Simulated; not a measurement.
# Migration of Hf in TiSi2, part 2 of 3

How high is the barrier in TiSi2 when Hf trades places with a neighbouring Ti vacancy? Supercell of 24 sites; relaxed ends, then a climbing-image band.

DFT PBE, scalar-relativistic, plane waves, PAW. The steps go on from the part before.

## 4. Changing settings: symmetry.detect false, occupations.width 0.15, chi_scale 0.0

The input, input.yaml:

```yaml
crystal:
  lattice:
    - [0.0, 0.0, 7.1584442797]
    - [1.7738039272, -6.7803428745, 3.5792221399]
    - [7.0952157089, 0.0, 3.5792221399]
  atoms:
    - { symbol: Hf, position: [0.958557533, 0.7935999348, 0.0499830814] }
    - { symbol: Ti, position: [0.4488541457, 0.792086501, 0.0507558937] }
    - { symbol: Ti, position: [0.2046198445, 0.788435662, 0.5569947965] }
    - { symbol: Ti, position: [0.7037592941, 0.7879292444, 0.5508866054] }
    - { symbol: Ti, position: [0.2992881845, 0.2017259013, 0.4510592949] }
    - { symbol: Ti, position: [0.7991652978, 0.2004352497, 0.4489421161] }
    - { symbol: Ti, position: [0.0474740977, 0.2030902298, 0.9493804431] }
    - { symbol: Si, position: [0.218113739, 0.1313519083, 0.2034445968] }
    - { symbol: Si, position: [0.6972615275, 0.1269786324, 0.2086509249] }
    - { symbol: Si, position: [0.4532285708, 0.1347568511, 0.7323719244] }
    - { symbol: Si, position: [0.9350164111, 0.1299969231, 0.7282254001] }
    - { symbol: Si, position: [0.0404101741, 0.8944572157, 0.2853910815] }
    - { symbol: Si, position: [0.5366403006, 0.8874851234, 0.2794425018] }
    - { symbol: Si, position: [0.2968412895, 0.900298905, 0.7671167454] }
    - { symbol: Si, position: [0.7874143694, 0.8882424598, 0.7760297888] }
    - { symbol: Si, position: [0.4372610247, 0.4988682017, 0.3767449203] }
    - { symbol: Si, position: [0.9389033351, 0.4918587018, 0.3793483276] }
    - { symbol: Si, position: [0.6894615452, 0.4874036931, 0.8757172418] }
    - { symbol: Si, position: [0.2000463964, 0.4812004136, 0.8762505895] }
    - { symbol: Si, position: [0.8103309926, 0.4962330612, 0.1253369392] }
    - { symbol: Si, position: [0.3232429901, 0.484187701, 0.1265635487] }
    - { symbol: Si, position: [0.0610518154, 0.5017293013, 0.6253800035] }
    - { symbol: Si, position: [0.5654429102, 0.4912860813, 0.6275737607] }
  symmetry: { detect: false }
basis:
  ecutwfc: 420
  xc_grid: 2
kpoints:
  mp_grid: { grid: [4, 4, 4], shift: [0.0, 0.0, 0.0] }
hamiltonian:
  xc: pbe
scf:
  occupations: { method: gaussian, width: 0.15 }
  initial_density: { chi_scale: 0.0 }
output:
  forces: true
  eigenvalues: true
```

On the command line:

```sh
$ dft run input.yaml --threads 4 --pin off --max-ram 10240MiB --backend cpu --events-out ev --progress --plain --runs-dir out
```

The program printed, cut to the lines that bear on the results:

```text
Warning: RAYON_NUM_THREADS=4 ignored (pool sized by the plan → 4); use --threads N
[...]
Pseudopotentials: kind: paw
Pseudopotential: Hf, paw, valence charge 26, recommended cutoff 420 eV (normal), Hf.paw
Pseudopotential: Ti, paw, valence charge 12, recommended cutoff 420 eV (normal), Ti.paw
Pseudopotential: Si, paw, valence charge 4, recommended cutoff 420 eV (normal), Si.paw
Functional definition: PBE
[...]
Crystal: 23 atoms, lattice volume = 344.378 Å³
[...]
  atom   1  Hf     0.00511319    -0.00481780     0.00384028
  atom   2  Ti     0.00505543    -0.00034625    -0.00558075
  atom   3  Ti     0.00031088    -0.00440393    -0.00341260
  atom   4  Ti     0.00068007    -0.00271569     0.00206309
  atom   5  Ti    -0.00254388     0.00004327    -0.00028057
  atom   6  Ti    -0.00269097     0.00328128    -0.00042264
  atom   7  Ti     0.00038851    -0.00227954     0.00310170
  atom   8  Si     0.00223358    -0.00008583    -0.00006639
[...]
--- Band table (eV; the first three rows and the last of 36) ---
[...]
```

Wall time 98 s (4 threads of Intel Xeon at 2.50GHz (Skylake/Cascade Lake), shared host); peak memory 1.7 GiB.

| run | ending | energy change | gap (eV) | force (eV/Å) | cycles | time |
| --- | --- | --- | --- | --- | --- | --- |
| step 2 | converged | 0 | 0.00 | 0.00 | - | 7.1 min |
| variant | converged | 0.0 meV/atom (σ→0) | 0.00 | 0.01 | 11 | 98 s |

Changing the use of symmetry, smearing and start hardly moves the energy: 0.0 meV/atom.

## 5. The cell after the jump, relaxed

Hf now sits on the site that was empty.

The input, input.yaml:

```yaml
crystal:
  lattice:
    - [0.0, 0.0, 7.1584442797]
    - [1.7738039272, -6.7803428745, 3.5792221399]
    - [7.0952157089, 0.0, 3.5792221399]
  atoms:
    - { symbol: Hf, position: [0.5476142112, 1.2063621035, -0.0515905259] }
    - { symbol: Ti, position: [0.4523857888, 0.7936378965, 0.0515905259] }
    - { symbol: Ti, position: [0.2023857888, 0.7936378965, 0.5515905259] }
    - { symbol: Ti, position: [0.7023857888, 0.7936378965, 0.5515905259] }
    - { symbol: Ti, position: [0.2976142112, 0.2063621035, 0.4484094741] }
    - { symbol: Ti, position: [0.7976142112, 0.2063621035, 0.4484094741] }
    - { symbol: Ti, position: [0.0476142112, 0.2063621035, 0.9484094741] }
    - { symbol: Si, position: [0.2056393567, 0.1182950488, 0.2204262378] }
    - { symbol: Si, position: [0.7056393567, 0.1182950488, 0.2204262378] }
    - { symbol: Si, position: [0.4556393567, 0.1182950488, 0.7204262378] }
    - { symbol: Si, position: [0.9556393567, 0.1182950488, 0.7204262378] }
    - { symbol: Si, position: [0.0443606433, 0.8817049512, 0.2795737622] }
    - { symbol: Si, position: [0.5443606433, 0.8817049512, 0.2795737622] }
    - { symbol: Si, position: [0.2943606433, 0.8817049512, 0.7795737622] }
    - { symbol: Si, position: [0.7943606433, 0.8817049512, 0.7795737622] }
    - { symbol: Si, position: [0.4376288979, 0.4996562724, 0.3750859319] }
    - { symbol: Si, position: [0.9376288979, 0.4996562724, 0.3750859319] }
    - { symbol: Si, position: [0.6876288979, 0.4996562724, 0.8750859319] }
    - { symbol: Si, position: [0.1876288979, 0.4996562724, 0.8750859319] }
    - { symbol: Si, position: [0.8123711021, 0.5003437276, 0.1249140681] }
    - { symbol: Si, position: [0.3123711021, 0.5003437276, 0.1249140681] }
    - { symbol: Si, position: [0.0623711021, 0.5003437276, 0.6249140681] }
    - { symbol: Si, position: [0.5623711021, 0.5003437276, 0.6249140681] }
basis:
  ecutwfc: 420
  xc_grid: 2
kpoints:
  mp_grid: { grid: [4, 4, 4], shift: [0.0, 0.0, 0.0] }
hamiltonian:
  xc: pbe
scf:
  occupations: { method: gaussian, width: 0.1 }
output:
  forces: true
  stress: false
  eigenvalues: true
  write_density: true
  write_potential: true
  elf: true
  volumetric_format: npy
relax:
  adjacent_minimum: "off"
  f_tol: 0.02
  max_steps: 60
```

On the command line:

```sh
$ dft run input.yaml --threads 4 --pin off --max-ram 10240MiB --backend cpu --events-out ev --progress --plain --runs-dir out
```

The program printed, cut to the lines that bear on the results:

```text
Warning: RAYON_NUM_THREADS=4 ignored (pool sized by the plan → 4); use --threads N
[...]
[... 5 set-up lines as earlier in the session ...]
[...]
Crystal: 23 atoms, lattice volume = 344.378 Å³
[...]
relax step   4: F+E_penalty+E_count = -40902.86151426 eV  Δ(F+E_penalty+E_count) = -2.932e-3 eV  max|allowed force component| = 4.315e-2 eV/Å  Δτ_max = 0.0111 Å  (6 SCF iters, dr2 threshold 1.74e-6 eV, accepted)
[...]
relax step   5: F+E_penalty+E_count = -40902.86179540 eV  Δ(F+E_penalty+E_count) = -2.811e-4 eV  max|allowed force component| = 2.795e-3 eV/Å  Δτ_max = 0.0036 Å  (6 SCF iters, accepted)
SCF converged after 6 iterations
Free energy (F): -40902.861795 eV
[...]
E sigma→0 (E₀):  -40902.843757 eV
Entropy (-TS):   -0.036077 eV (-1.569 meV/atom)
Fermi energy:    12.268142 eV
[...]
```

## 6. More of the same log: Hf after trading places with the vacancy, charge +0, atoms relaxed

Output, continued, cut to the lines that bear on the results:

```text
[...]
--- Forces (eV/Å), atoms counted from 1 ---
  atom   1  Hf    -0.00071300     0.00170758    -0.00051037
  atom   2  Ti     0.00126465     0.00062700    -0.00034085
  atom   3  Ti     0.00064563     0.00105769     0.00108581
  atom   4  Ti     0.00020560     0.00002271     0.00099997
  atom   5  Ti     0.00031020     0.00060409    -0.00055289
  atom   6  Ti    -0.00139513    -0.00042299     0.00030679
[...]
    - { symbol: Si, position: [0.17675701283408551, 0.5158122971429507, 0.8734364533495682] }
    - { symbol: Si, position: [0.8105384526808239, 0.5125963122006955, 0.12428275624845875] }
    - { symbol: Si, position: [0.2999536059644359, 0.5187995835519975, 0.12374940840376264] }
    - { symbol: Si, position: [0.06273897453194399, 0.5011317983485267, 0.6232550803688407] }
    - { symbol: Si, position: [0.5610966638649797, 0.5081412949803639, 0.6206516768193356] }
```

Run time: 7.2 min. Hardware: 4 threads of Intel Xeon at 2.50GHz (Skylake/Cascade Lake), shared host; peak memory 1.8 GiB.

The steps of the relaxation:

```
step  energy from step 1 (eV/cell)  largest force component (eV/Å)
   1                        0.0000                          0.8445
   2                       -0.4842                          0.6473
   3                       -0.5396                          0.1643
   4                       -0.5425                          0.0431
   5                       -0.5428                          0.0028
```

Step 1 is the start.

Largest move: Si12, 0.18 Å.

For the maps the cell is shifted so that the defect's site lies at its middle.

Density in a lattice plane of the grid's cell (edges 7.16 and 7.95 Å, at 0.506 of the third edge), which holds Hf and Ti.

Ten even steps from ' ' (0.16 e/Å³) to '@' (32.95 e/Å³):
```
          ..::::..                ::::..    
                                            
                                            
                                            
                                            
                                            
                                            
                    ..                      
::..              ..==++--                ..
::::..            ..==@@%%::              ..
..::..              ..==++--                
                        ..                  
                                            
                                            
                                            
                                            
                                            
                                            
        ..::..                ..::::        
          ::--::                ::--::      
```
Columns run along the first of these edges and rows up along the second, over one cell in 22 and 20 even steps from the bottom left corner. Atoms in the plane (fractional): Hf at (0.51, 0.50), Ti at (0.27, 0.99), Ti at (0.77, 1.00), Ti at (0.02, 0.50).

ELF in the same plane.

Ten even steps from ' ' (0.02) to '@' (0.84):
```
--==--..--##==++##::..--++--..::##++++##--..
++####++::::++**++::::++##%%**::::==++==::::
##%%%%%%##==..    ..--##%%@@@@%%++..    ..==
%%%%####%%%%**--::::++%%%%####%%%%**--::--++
%%%%##**##%%%%**==--++##%%##++**%%%%**====++
++%%%%%%%%%%%%++::..::==##%%%%##%%%%**--::::
..--**%%@@%%##--........::**%%@@@@%%++::    
++--..==####++::::**####==::==##%%##--..--++
==##++..::==--..--%%@@@@@@**..::==++::..++##
  ..**==  ::--....##@@@@@@@@==..::--::  --**
##++****..::==--..--%%@@@@@@**::::==++::..++
--++++--..--**##**::::++####++::--**%%##==..
--..    ::++%%@@@@##==........::++%%@@@@%%**
##==::::--**%%%%%%%%%%**--....--**%%%%####%%
%%##++--==**%%%%****%%%%##++--==**%%%%**++##
%%##++::::==##%%%%####%%##++::::--**%%%%####
@@##--..    ::**%%%%%%%%##--..    ..==%%@@@@
%%++::::====--..--**####++::::++++==::::**%%
++--..--##******::..==++--..--##++++##::..==
----....**--  ==**....----....**--  ==**....
```
Columns run along the first of these edges and rows up along the second, over one cell in 22 and 20 even steps from the bottom left corner. Atoms in the plane (fractional): Hf at (0.51, 0.50), Ti at (0.27, 0.99), Ti at (0.77, 1.00), Ti at (0.02, 0.50).

Both are smooth fields of the valence electrons: close to the nuclei they are not physical.

The highest ELF values outside the cores: 0.84 on the Si–Si line, 1.1 Å from Si; 0.83 beside Si, off the lines to its neighbours, 1.0 Å from Si; 0.81 on the Si–Ti line, 0.9 Å from Si.

## 7. Nudged elastic band, a jump of 3.36 Å

The two ends are the relaxed cells above.

The input, input.yaml:

```yaml
crystal:
  lattice:
    - [0.0, 0.0, 7.1584442797]
    - [1.7738039272, -6.7803428745, 3.5792221399]
    - [7.0952157089, 0.0, 3.5792221399]
  atoms:
    - { symbol: Hf, position: [0.958557533, 0.7935999348, 0.0499830814] }
    - { symbol: Ti, position: [0.4488541457, 0.792086501, 0.0507558937] }
    - { symbol: Ti, position: [0.2046198445, 0.788435662, 0.5569947965] }
    - { symbol: Ti, position: [0.7037592941, 0.7879292444, 0.5508866054] }
    - { symbol: Ti, position: [0.2992881845, 0.2017259013, 0.4510592949] }
    - { symbol: Ti, position: [0.7991652978, 0.2004352497, 0.4489421161] }
    - { symbol: Ti, position: [0.0474740977, 0.2030902298, 0.9493804431] }
    - { symbol: Si, position: [0.218113739, 0.1313519083, 0.2034445968] }
    - { symbol: Si, position: [0.6972615275, 0.1269786324, 0.2086509249] }
    - { symbol: Si, position: [0.4532285708, 0.1347568511, 0.7323719244] }
    - { symbol: Si, position: [0.9350164111, 0.1299969231, 0.7282254001] }
    - { symbol: Si, position: [0.0404101741, 0.8944572157, 0.2853910815] }
    - { symbol: Si, position: [0.5366403006, 0.8874851234, 0.2794425018] }
    - { symbol: Si, position: [0.2968412895, 0.900298905, 0.7671167454] }
    - { symbol: Si, position: [0.7874143694, 0.8882424598, 0.7760297888] }
    - { symbol: Si, position: [0.4372610247, 0.4988682017, 0.3767449203] }
    - { symbol: Si, position: [0.9389033351, 0.4918587018, 0.3793483276] }
    - { symbol: Si, position: [0.6894615452, 0.4874036931, 0.8757172418] }
    - { symbol: Si, position: [0.2000463964, 0.4812004136, 0.8762505895] }
    - { symbol: Si, position: [0.8103309926, 0.4962330612, 0.1253369392] }
    - { symbol: Si, position: [0.3232429901, 0.484187701, 0.1265635487] }
    - { symbol: Si, position: [0.0610518154, 0.5017293013, 0.6253800035] }
    - { symbol: Si, position: [0.5654429102, 0.4912860813, 0.6275737607] }
basis:
  ecutwfc: 420
  xc_grid: 2
kpoints:
  mp_grid: { grid: [4, 4, 4], shift: [0.0, 0.0, 0.0] }
hamiltonian:
  xc: pbe
scf:
  occupations: { method: gaussian, width: 0.1 }
output:
  forces: true
neb:
  images: 5
  f_tol: 0.05
  max_iterations: 70
  order_check: false
  final_atoms:
    - { symbol: Hf, position: [0.5414424693, 1.2064000304, -0.0499830747] }
    - { symbol: Ti, position: [0.4525259025, 0.7969097921, 0.0506195484] }
    - { symbol: Ti, position: [0.2007118079, 0.7982741075, 0.5489407124] }
    - { symbol: Ti, position: [0.7008347025, 0.7995647595, 0.551057878] }
    - { symbol: Ti, position: [0.2953801568, 0.2115643375, 0.4430052077] }
    - { symbol: Ti, position: [0.7962407015, 0.212070755, 0.4491133964] }
    - { symbol: Ti, position: [0.051145862, 0.2079134912, 0.9492441037] }
    - { symbol: Si, position: [0.2031587088, 0.0997010963, 0.2328832578] }
    - { symbol: Si, position: [0.7125856284, 0.111757542, 0.2239702086] }
    - { symbol: Si, position: [0.4595898284, 0.1055427846, 0.7146089157] }
    - { symbol: Si, position: [0.9633596959, 0.1125148756, 0.7205575014] }
    - { symbol: Si, position: [0.0467714305, 0.8652431553, 0.2676280718] }
    - { symbol: Si, position: [0.5649835914, 0.870003073, 0.271774604] }
    - { symbol: Si, position: [0.2818862631, 0.8686480956, 0.7965554008] }
    - { symbol: Si, position: [0.8027384778, 0.873021362, 0.791349074] }
    - { symbol: Si, position: [0.4389481811, 0.4982707025, 0.3746199959] }
    - { symbol: Si, position: [0.9345570893, 0.5087139228, 0.3724262361] }
    - { symbol: Si, position: [0.6896690041, 0.5037669344, 0.874663061] }
    - { symbol: Si, position: [0.1767570128, 0.5158122971, 0.8734364533] }
    - { symbol: Si, position: [0.8105384527, 0.5125963122, 0.1242827562] }
    - { symbol: Si, position: [0.299953606, 0.5187995836, 0.1237494084] }
    - { symbol: Si, position: [0.0627389745, 0.5011317983, 0.6232550804] }
    - { symbol: Si, position: [0.5610966639, 0.508141295, 0.6206516768] }
```

On the command line:

```sh
$ dft run input.yaml --threads 4 --pin off --max-ram 10240MiB --backend cpu --events-out ev --progress --plain --runs-dir out
```

The program printed, cut to the lines that bear on the results:

```text
Warning: neb: disabling space-group detection — the band's intermediate images generally break the endpoint symmetry, so no spatial operation reduces the k-mesh or symmetrises the density, except that a semilocal band can use its path's symmetry ahead of convergence; time reversal is [...]
Warning: RAYON_NUM_THREADS=4 ignored (pool sized by the plan → 4); use --threads N
[...]
[... 3 set-up lines as earlier in the session ...]
[...]
k-points: 36 of 64 (time reversal used)
[...]
SCF iter   1: F=—  HF=-40902.881429 eV  |F-HF|=—  |Δ(HF+E_count)|=         —  Δρ=5.14e-3  dr2=2.37e-1  ethr=1.77e-3  ⟨swp⟩=7.2  Hψ=16397  notcnv=0
[...]
NSCF: frozen V_eff on 36 k-points
NEB image 6
[...]
NSCF: frozen V_eff on 36 k-points
NEB end point (image 0): max|allowed force component| = 2.793e-3 eV/Å (the criterion of neb.relax_end_points is 1.000e-2)
NEB end point (image 6): max|allowed force component| = 2.793e-3 eV/Å (the criterion of neb.relax_end_points is 1.000e-2)
NEB image 1
[...]
NEB image 2
[...]
SCF iter   5: F=—  HF=-40895.076051 eV  |F-HF|=—  |Δ(HF+E_count)|=   1.37e-4  Δρ=1.64e-4  dr2=1.59e-4  ethr=2.61e-7  ⟨swp⟩=2.0  Hψ=6133  notcnv=0  defer=3
```

## 8. The log goes on: climbing-image band for the jump of Hf by 3.36 Å

The log, continued, cut to the lines that bear on the results:

```text
SCF iter   6: F=—  HF=-40895.076015 eV  |F-HF|=—  |Δ(HF+E_count)|=   3.59e-5  Δρ=7.95e-5  dr2=4.76e-5  ethr=9.84e-8  ⟨swp⟩=2.0  Hψ=4734  notcnv=0  defer=3
[...]
NEB image 3
[...]
NEB image 4
[...]
NEB image 5
[...]
SCF iter   9: F=-40900.556981 eV  HF=-40900.556981 eV  |F-HF|=1.75e-9  |Δ(HF+E_count)|=   7.26e-8  Δρ=1.33e-6  dr2=1.27e-8  ethr=6.17e-11  ⟨swp⟩=4.1  Hψ=11662  notcnv=0
[...]
    - { symbol: Si, position: [0.19493473385524762, 0.492015375111486, 0.878224207397998] }
    - { symbol: Si, position: [0.8162924017990578, 0.5095634425122302, 0.1259791048423717] }
    - { symbol: Si, position: [0.30506526295098313, 0.5079846250700331, 0.1217757915540979] }
    - { symbol: Si, position: [0.06520887939165299, 0.4984054512795717, 0.6222015781589173] }
    - { symbol: Si, position: [0.5581383858957698, 0.4954783870043245, 0.6306189855453458] }
```

Wall time 76 min (4 threads of Intel Xeon at 2.50GHz (Skylake/Cascade Lake), shared host); peak memory 5.3 GiB.

[end of part 2 of 3]
